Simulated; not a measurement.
# InP: stress in a strained cell

Aim: deform InP (equal xy, yz and zx engineering shear strains of +1 %) and compute stress, forces and field gradients with LAPW, PAW and all-electron datasets made for the crystal.

Computed with an electronic-structure code (DFT PBE, scalar-relativistic, unless a step's input says otherwise).

1 further run of the same task is left out (it didn't finish). Runs told in other sessions of the task aren't counted.

### 1 The structure to begin with

The structure is cubic, space group Fm-3m (No. 225). Conventional cell: a = 5.710 Å, b = 5.710 Å, c = 5.710 Å, α = 90.00°, β = 90.00°, γ = 90.00°. In (site symmetry m-3m) has 6 P at 2.85 to 2.86 Å in its first shell of neighbours. Around P (site symmetry m-3m) lie 6 In at 2.85 to 2.86 Å.

Structure file:

```
CELL_PARAMETERS angstrom
0.00000 2.85500 2.85500
2.85500 0.00000 2.85500
2.85500 2.85500 0.00000
ATOMIC_POSITIONS crystal
In 0.00000 0.00000 0.00000
P 0.50000 0.50000 0.50000
```

Atoms are numbered in the order of the input: In1, P2.

### 2 The deformed structure

Space group Fm-3m before, R-3m after.

### 3 Full-potential LAPW

File input.yaml:

```yaml
crystal:
  lattice:
    - [0.02855, 2.869275, 2.869275]
    - [2.869275, 0.02855, 2.869275]
    - [2.869275, 2.869275, 0.02855]
  atoms:
    - { symbol: In, position: [0.0, 0.0, 0.0] }
    - { symbol: P, position: [0.5, 0.5, 0.5] }
kpoints:
  mp_grid: { grid: [11, 11, 11] }
scf:
  occupations: { method: fermi_dirac, width: 0.03 }
hamiltonian:
  xc: pbe
  pseudopotentials: { kind: all_electron, lapw: { basis_error: 0.00025 } }
output:
  forces: true
  stress: true
  eigenvalues: true
```

Started as:

```sh
> dft run input.yaml --threads 1 --pin off --max-ram 2048MiB --backend cpu --events-out ev --progress --plain --runs-dir out
```

What it wrote:

```text
LAPW: plane waves up to 7.483 Å⁻¹, error target 2.5e-4 eV per atom; small_component_spin mean_spin; P in spheres of 1.245 Å, 13 of its electrons in bands, Dirac shells []; In in spheres of 1.610 Å, 21 of its electrons in bands, Dirac shells []
Engine: dft
Pseudopotentials: kind: all_electron
Pseudopotential: In, LAPW, valence charge 21, Koelling and Harmon's equation, gaussian nucleus
Pseudopotential: P, LAPW, valence charge 13, Koelling and Harmon's equation, gaussian nucleus
Functional definition: PBE
  parameter kappa = 0.804
  parameter beta = 0.06672455060314922
  exchange = pbe_x(kappa = kappa, mu = beta*pi^2/3)
  correlation = pbe_c(beta = beta)
Crystal: 2 atoms, lattice volume = 46.539 Å³
Basis set: ecut = 213.3412398380353 eV, 331 PW (Γ), exchange–correlation at level 2
Bands: 21, of which v1, the nominal top of the filled ones, is band 17 counted from 1 (16 counted from 0)
Symmetry: 12 space group operations
Space group: R-3m (ITA 166), of the structure as read, at distance tolerance 3.6e-5 Å
k-points: 146 of 1331
Non-local potential: In, projectors of the file, none
Non-local potential: P, projectors of the file, none
Initial density: superposition of atomic densities (chi_scale 0.1, normalization cell, long waves kept (reshape's long-wave potential 0.00 eV rms))
Initial wavefunctions: plane waves of lowest kinetic energy (no species holds an atomic orbital)
Functional: x = pbe(κ = 0.804, μ = 0.2195149727645171), c = pbe(β = 0.06672455060314922)
iter 1 solved again at ethr=2.20e-3 eV; its pass at ethr=1.00e-1 eV (dr2=7.47e-1 eV) is discarded
SCF iter   1: F=—  HF=-169355.163512 eV  |F-HF|=—  |Δ(HF+E_count)|=         —  Δρ=2.79e-2  dr2=7.48e-1  ethr=2.20e-3  ⟨swp⟩=2.0  Hψ=20286  notcnv=0
preconditioner: auto → Kerker (q_TF=auto, 2.589 Å⁻¹)  [metal: Δε(μ)=0.021 eV  Ē_g=13.744 eV  σ=0.030 eV  W_gap=0.17  n_scr=14 (ndim 8)  ℏωp=23.1 eV  f_vac=0.000  D(μ)=1.08/eV (n_scr^D=8)]
SCF iter   2: F=—  HF=-169354.892791 eV  |F-HF|=—  |Δ(HF+E_count)|=   2.71e-1  Δρ=1.27e-2  dr2=1.48e-1  ethr=2.20e-3  ⟨swp⟩=2.0  Hψ=9491  notcnv=0  defer=1
SCF iter   3: F=—  HF=-169354.872447 eV  |F-HF|=—  |Δ(HF+E_count)|=   2.03e-2  Δρ=7.64e-3  dr2=5.50e-2  ethr=4.34e-4  ⟨swp⟩=2.0  Hψ=9520  notcnv=0
iter 4 solved again at ethr=1.50e-5 eV; its pass at ethr=1.62e-4 eV (dr2=5.10e-3 eV) is discarded
SCF iter   4: F=—  HF=-169354.871082 eV  |F-HF|=—  |Δ(HF+E_count)|=         —  Δρ=2.46e-3  dr2=5.10e-3  ethr=1.50e-5  ⟨swp⟩=2.0  Hψ=15863  notcnv=0
the basis was enlarged: its passes take 395.6 KiB over the memory plan, 1 of 1 planned eigensolver slots
SCF iter   5: F=—  HF=-169354.871599 eV  |F-HF|=—  |Δ(HF+E_count)|=   5.17e-4  Δρ=5.85e-4  dr2=1.60e-4  ethr=1.50e-5  ⟨swp⟩=2.0  Hψ=9239  notcnv=0
SCF iter   6: F=—  HF=-169354.871706 eV  |F-HF|=—  |Δ(HF+E_count)|=   1.06e-4  Δρ=2.47e-4  dr2=2.96e-5  ethr=4.70e-7  ⟨swp⟩=3.0  Hψ=9357  notcnv=0
SCF iter   7: F=—  HF=-169354.871729 eV  |F-HF|=—  |Δ(HF+E_count)|=   2.32e-5  Δρ=6.40e-5  dr2=1.93e-6  ethr=8.71e-8  ⟨swp⟩=3.0  Hψ=9474  notcnv=0
SCF iter   8: F=-169354.871732 eV  HF=-169354.871731 eV  |F-HF|=8.64e-9  |Δ(HF+E_count)|=   2.60e-6  Δρ=1.06e-5  dr2=6.80e-8  ethr=5.69e-9  ⟨swp⟩=3.0  Hψ=9600  notcnv=0
SCF 1 converged in 8 iterations: F = -169354.871732 eV  dr2 = 6.80e-8
SCF converged after 8 iterations
Free energy (F): -169354.871732 eV
Harris-Foulkes:  -169354.871731 eV  (|F-HF|=8.64e-9)
Internal energy: -169354.869160 eV  (E = F + TS)
E sigma→0 (E₀):  -169354.870446 eV
Entropy (-TS):   -0.002572 eV (-1.286 meV/atom)
Fermi energy:    10.183499 eV
--- Per-component energies (eV) ---
  E_band       = -1546.438027
  E_kinetic    = 177323.720150
  E_xc         = -4983.239413
  E_electrostatic = -341695.349897  (all electrons and nuclei)
  E_smearing   = -0.002572  (= −TS)
  E_closure    = 0.000000  (closes the sum)
  E_atoms      = -169347.050426  (free atoms, spherical and without spin; not in F)
  Σ components = -169354.871732   (vs F -169354.871732, Δ=0.00e0)
  Basis errors (estimates in eV, not in F): energy 9.6e-5 per atom: plane waves 8.5e-5 (4.7e-5 summed), levels above the bands 9.3e-103, relativity 2.3e-9, radial functions 1.0e-5, core shells 1.5e-9; eigenvalues (radial functions only) 4.3e-7; not estimated: angular momenta, meshes, grids; target (lapw.basis_error) 2.5e-4; muffin-tin radii P 1.245 Å, In 1.610 Å
--- Forces (eV/Å), atoms counted from 1 ---
  atom   1  In     0.00000000    -0.00000000    -0.00000000
  atom   2  P     -0.00000000    -0.00000000     0.00000000
  max |Σ_I F_I| component: 6.84e-30 eV/Å
--- Stress (GPa, compression-positive) ---
       -5.354057      -0.295000      -0.295000
       -0.295000      -5.354057      -0.295000
       -0.295000      -0.295000      -5.354057
  P = ⅓ Tr σ = -5.3541 GPa (-53.541 kbar)
--- Band table (eV; the first three rows and the last of 146) ---
  k-point 0: bands = ["-157.6858", "-108.1738", "-108.1738", "-108.1736", "-104.8404", "-63.3251", "-63.3251", "-63.3215", "-3.9195", "-3.9195", "-3.9053", "-3.9041", "-3.9041", "-1.1661", "9.8851", "10.0277", "10.0308", "10.0308", "17.1322", "17.3359", "17.3359"]
  k-point 1: bands = ["-157.6858", "-108.1738", "-108.1738", "-108.1736", "-104.8404", "-63.3251", "-63.3251", "-63.3215", "-3.9225", "-3.9208", "-3.9045", "-3.9013", "-3.9009", "-1.0735", "8.6947", "9.9175", "10.0412", "11.2159", "16.5963", "16.9246", "16.9994"]
  k-point 2: bands = ["-157.6858", "-108.1738", "-108.1738", "-108.1736", "-104.8404", "-63.3252", "-63.3251", "-63.3215", "-3.9322", "-3.9284", "-3.9050", "-3.8896", "-3.8883", "-0.8018", "7.3362", "9.9677", "10.0779", "12.1336", "15.7047", "15.8582", "15.8937"]
  k-point 145: bands = ["-157.6858", "-108.1738", "-108.1738", "-108.1736", "-104.8404", "-63.3251", "-63.3251", "-63.3218", "-3.9728", "-3.9575", "-3.9025", "-3.8524", "-3.8470", "0.6471", "4.0825", "9.6309", "10.1945", "12.8013", "13.4857", "14.0216", "15.8729"]
```

Wall time 29 s (1 thread of Arm Neoverse V2, shared host); peak memory 0.54 GiB.

This run gives: pressure -5.35 GPa; no gap.

### 4 Frozen-core PAW

input.yaml, as its differences from that of step 3:

```diff
@@ -14,3 +14,3 @@
   xc: pbe
-  pseudopotentials: { kind: all_electron, lapw: { basis_error: 0.00025 } }
+  pseudopotentials: { kind: paw }
 output:
@@ -19 +19,6 @@
   eigenvalues: true
+  efg: { contact_densities: true }
+  write_density: true
+  write_potential: true
+  elf: true
+  volumetric_format: npy
```

Started as:

```sh
> dft run input.yaml --threads 1 --pin off --max-ram 2048MiB --backend cpu --events-out ev --progress --plain --runs-dir out
```

What it wrote:

```text
In: output.efg is read without spin–orbit coupling, which moves field gradients at and beside such atoms by some per cent and up to a factor of two; PAW files take it under magnetization.noncollinear and magnetization.spin_orbit
[... 1 set-up line as earlier in the session ...]
Pseudopotentials: kind: paw
Pseudopotential: In, paw, valence charge 13, recommended cutoff 420 eV (normal)
Pseudopotential: P, paw, valence charge 5, recommended cutoff 420 eV (normal)
[... 5 set-up lines as earlier in the session ...]
Crystal: 2 atoms, lattice volume = 46.539 Å³
Basis set: ecut = 420 eV, 917 PW (Γ), exchange–correlation on 60×60×60 points (8 copies of the dense FFT grid, shifted against one another)
Bands: 13, of which v1, the nominal top of the filled ones, is band 9 counted from 1 (8 counted from 0)
[... 2 set-up lines as earlier in the session ...]
k-points: 146 of 1331
Non-local potential: In, projectors of the file, l = 0: 2, l = 1: 2, l = 2: 2, l = 3: 2
Non-local potential: P, projectors of the file, l = 0: 2, l = 1: 2, l = 2: 2
PAW form: soft (Blöchl's): semilocal exchange-correlation on the pseudo side does not see the compensation charge
PAW one-centre angular grid: In, 590 points (default); XC on 64 Gauss nodes
PAW one-centre angular grid: P, 110 points (default); XC on 64 Gauss nodes
Initial density: superposition of atomic densities (neutral atoms: chi_scale 0, normalization atom), corrected by the library's trained network
Initial wavefunctions: pseudopotential atomic-orbital guess
[... 1 set-up line as earlier in the session ...]
SCF iter   1: F=—  HF=-6353.450201 eV  |F-HF|=—  |Δ(HF+E_count)|=         —  Δρ=2.83e-3  dr2=8.43e-3  ethr=1.77e-3  ⟨swp⟩=6.1  Hψ=12280  notcnv=0
preconditioner: auto → Kerker (q_TF=auto, 2.329 Å⁻¹)  [metal: Δε(μ)=0.014 eV  Ē_g=14.382 eV  σ=0.030 eV  W_gap=0.12  n_scr=14 (ndim 8)  ℏωp=23.1 eV  f_vac=0.000  D(μ)=0.90/eV (n_scr^D=0)]
SCF iter   2: F=—  HF=-6353.447152 eV  |F-HF|=—  |Δ(HF+E_count)|=   3.05e-3  Δρ=1.60e-3  dr2=2.27e-3  ethr=4.69e-5  ⟨swp⟩=2.4  Hψ=4212  notcnv=0
SCF iter   3: F=—  HF=-6353.446623 eV  |F-HF|=—  |Δ(HF+E_count)|=   5.29e-4  Δρ=5.10e-4  dr2=1.04e-4  ethr=1.26e-5  ⟨swp⟩=2.6  Hψ=2454  notcnv=0
SCF iter   4: F=—  HF=-6353.446618 eV  |F-HF|=—  |Δ(HF+E_count)|=   4.73e-6  Δρ=2.38e-4  dr2=1.84e-5  ethr=5.75e-7  ⟨swp⟩=2.7  Hψ=3258  notcnv=0
SCF iter   5: F=—  HF=-6353.446631 eV  |F-HF|=—  |Δ(HF+E_count)|=   1.29e-5  Δρ=7.94e-5  dr2=2.50e-6  ethr=1.02e-7  ⟨swp⟩=2.0  Hψ=3157  notcnv=0
SCF iter   6: F=—  HF=-6353.446631 eV  |F-HF|=—  |Δ(HF+E_count)|=   6.14e-8  Δρ=1.53e-5  dr2=1.48e-7  ethr=1.39e-8  ⟨swp⟩=2.0  Hψ=3190  notcnv=0
SCF iter   7: F=-6353.446631 eV  HF=-6353.446631 eV  |F-HF|=4.13e-10  |Δ(HF+E_count)|=   6.81e-8  Δρ=3.07e-6  dr2=3.29e-9  ethr=5.56e-10  ⟨swp⟩=10.0  Hψ=13664  notcnv=0
SCF 1 converged in 7 iterations: F = -6353.446631 eV  dr2 = 3.29e-9
SCF converged after 7 iterations
Free energy (F): -6353.446631 eV
Harris-Foulkes:  -6353.446631 eV  (|F-HF|=4.13e-10)
Internal energy: -6353.444058 eV  (E = F + TS)
E sigma→0 (E₀):  -6353.445345 eV
Entropy (-TS):   -0.002573 eV (-1.286 meV/atom)
Fermi energy:    7.909715 eV
--- Per-component energies (eV) ---
  E_band       = -33.297902
  E_kinetic    = 308.981351
  E_local      = -1253.429568  (includes V_loc(G=0)·N_el)
  E_nonlocal   = 401.169892
  E_hartree    = 489.420808
  E_xc         = -274.884655
  E_vxc        = -157.602003  (∫ρ·V_xc dr)
  E_paw        = -4724.499962  (= ΣΔE_a)
  E_vpaw       = -311.259561  (= ΣTr[D̂ρ^β])
  E_aug_tail   = 0.000029  (compensation charges beyond the density's cutoff)
  E_ewald      = -1300.201953
  E_smearing   = -0.002573  (= −TS)
  E_closure    = -0.000000  (closes the sum)
  Σ components = -6353.446631   (vs F -6353.446631, Δ=0.00e0)
--- Forces (eV/Å), atoms counted from 1 ---
  atom   1  In    -0.00000000     0.00000000     0.00000000
  atom   2  P      0.00000000    -0.00000000     0.00000000
  max |Σ_I F_I| component: 1.05e-30 eV/Å
--- Stress (GPa, compression-positive) ---
       -5.362073      -0.295246      -0.295246
       -0.295246      -5.362073      -0.295246
       -0.295246      -0.295246      -5.362073
  P = ⅓ Tr σ = -5.3621 GPa (-53.621 kbar)
--- PAW observables at the nuclei: V_zz in 10²¹ V/m², potentials from the cell's mean, atoms counted from 1 ---
  atom   1  In V_zz =    -0.435377   η = 0.0000   by run symmetry: allowed
            electrostatic potential = -7937.428002 V   contact ρ = 1133020.819798 e/Å³
  atom   2  P  V_zz =    +0.021925   η = 0.0000   by run symmetry: allowed
            electrostatic potential = -1495.951269 V   contact ρ = 16026.409227 e/Å³
--- Band table (eV; the first three rows and the last of 146) ---
  k-point 0: bands = ["-6.1903", "-6.1903", "-6.1758", "-6.1749", "-6.1749", "-3.4398", "7.6114", "7.7548", "7.7570", "7.7570", "14.8579", "15.0615", "15.0615"]
  k-point 1: bands = ["-6.1933", "-6.1914", "-6.1753", "-6.1722", "-6.1714", "-3.3472", "6.4213", "7.6437", "7.7675", "8.9426", "14.3220", "14.6500", "14.7245"]
  k-point 2: bands = ["-6.2029", "-6.1990", "-6.1758", "-6.1605", "-6.1588", "-3.0756", "5.0626", "7.6940", "7.8042", "9.8602", "13.4305", "13.5837", "13.6190"]
  k-point 145: bands = ["-6.2437", "-6.2283", "-6.1730", "-6.1231", "-6.1176", "-1.6267", "1.8082", "7.3572", "7.9208", "10.5272", "11.2122", "11.7472", "13.5985"]
```

Wall time 7.7 s (1 thread of Arm Neoverse V2, shared host); peak memory 0.41 GiB.

This run gives: pressure -5.36 GPa; no gap; Vzz In1 -0.44 (η = 0.00), P2 0.02 (η = 0.00) (10²¹ V/m²).

The fields are shown in the conventional cell of this run's space group, carried over from its grid by interpolation.

Density in a lattice plane of the grid's cell (edges 4.02 and 9.99 Å, at 0.000 of the third edge), which holds In and P.

Values in e/Å³, 12 rows by 6 columns:
```
 1.16  0.40  0.16  0.15  0.16  0.40
 0.07  0.09  0.19  0.29  0.19  0.09
 0.03  0.05  0.16  0.26  0.16  0.05
 0.08  0.09  0.15  0.25  0.15  0.09
 0.58  0.38  0.16  0.12  0.16  0.38
 0.03  0.65  0.19  0.07  0.19  0.65
 0.58  0.38  0.16  0.12  0.16  0.38
 0.08  0.09  0.15  0.25  0.15  0.09
 0.03  0.05  0.16  0.26  0.16  0.05
 0.07  0.09  0.19  0.29  0.19  0.09
 1.16  0.40  0.16  0.15  0.16  0.40
13.06  2.58  0.16  0.07  0.16  2.58
```
Columns run along the first of these edges and rows up along the second, over one cell in 6 and 12 even steps from the bottom left corner. Atoms in the plane (fractional): In at (0.00, 0.00), P at (0.00, 0.50).

ELF in the same plane.

Ten even steps from ' ' (0.00) to '@' (0.83):
```
  ::--::::::::::--::
::::::==******==::::
....::++%%%%%%++::..
    ::++##%%##++::  
    ..--++++++--..  
    ..::::::::::..  
====::::::::::::::==
@@@@##==::::::==##@@
==%%@@##::..::##@@%%
  ..@@%%--..--%%@@..
==%%@@##::..::##@@%%
@@@@##==::::::==##@@
====::::::::::::::==
    ..::::::::::..  
    ..--++++++--..  
    ::++##%%##++::  
....::++%%%%%%++::..
::::::==******==::::
  ::--::::::::::--::
    --::......::--  
```
Columns run along the first of these edges and rows up along the second, over one cell in 10 and 20 even steps from the bottom left corner. Atoms in the plane (fractional): In at (0.00, 0.00), P at (0.00, 0.50).

Both are smooth fields of the valence electrons: close to the nuclei they are not physical.

Maxima of ELF outside the ion cores: 0.85 in the shell around P, 0.9 Å from P.

(Continued in part 2 of 2.)
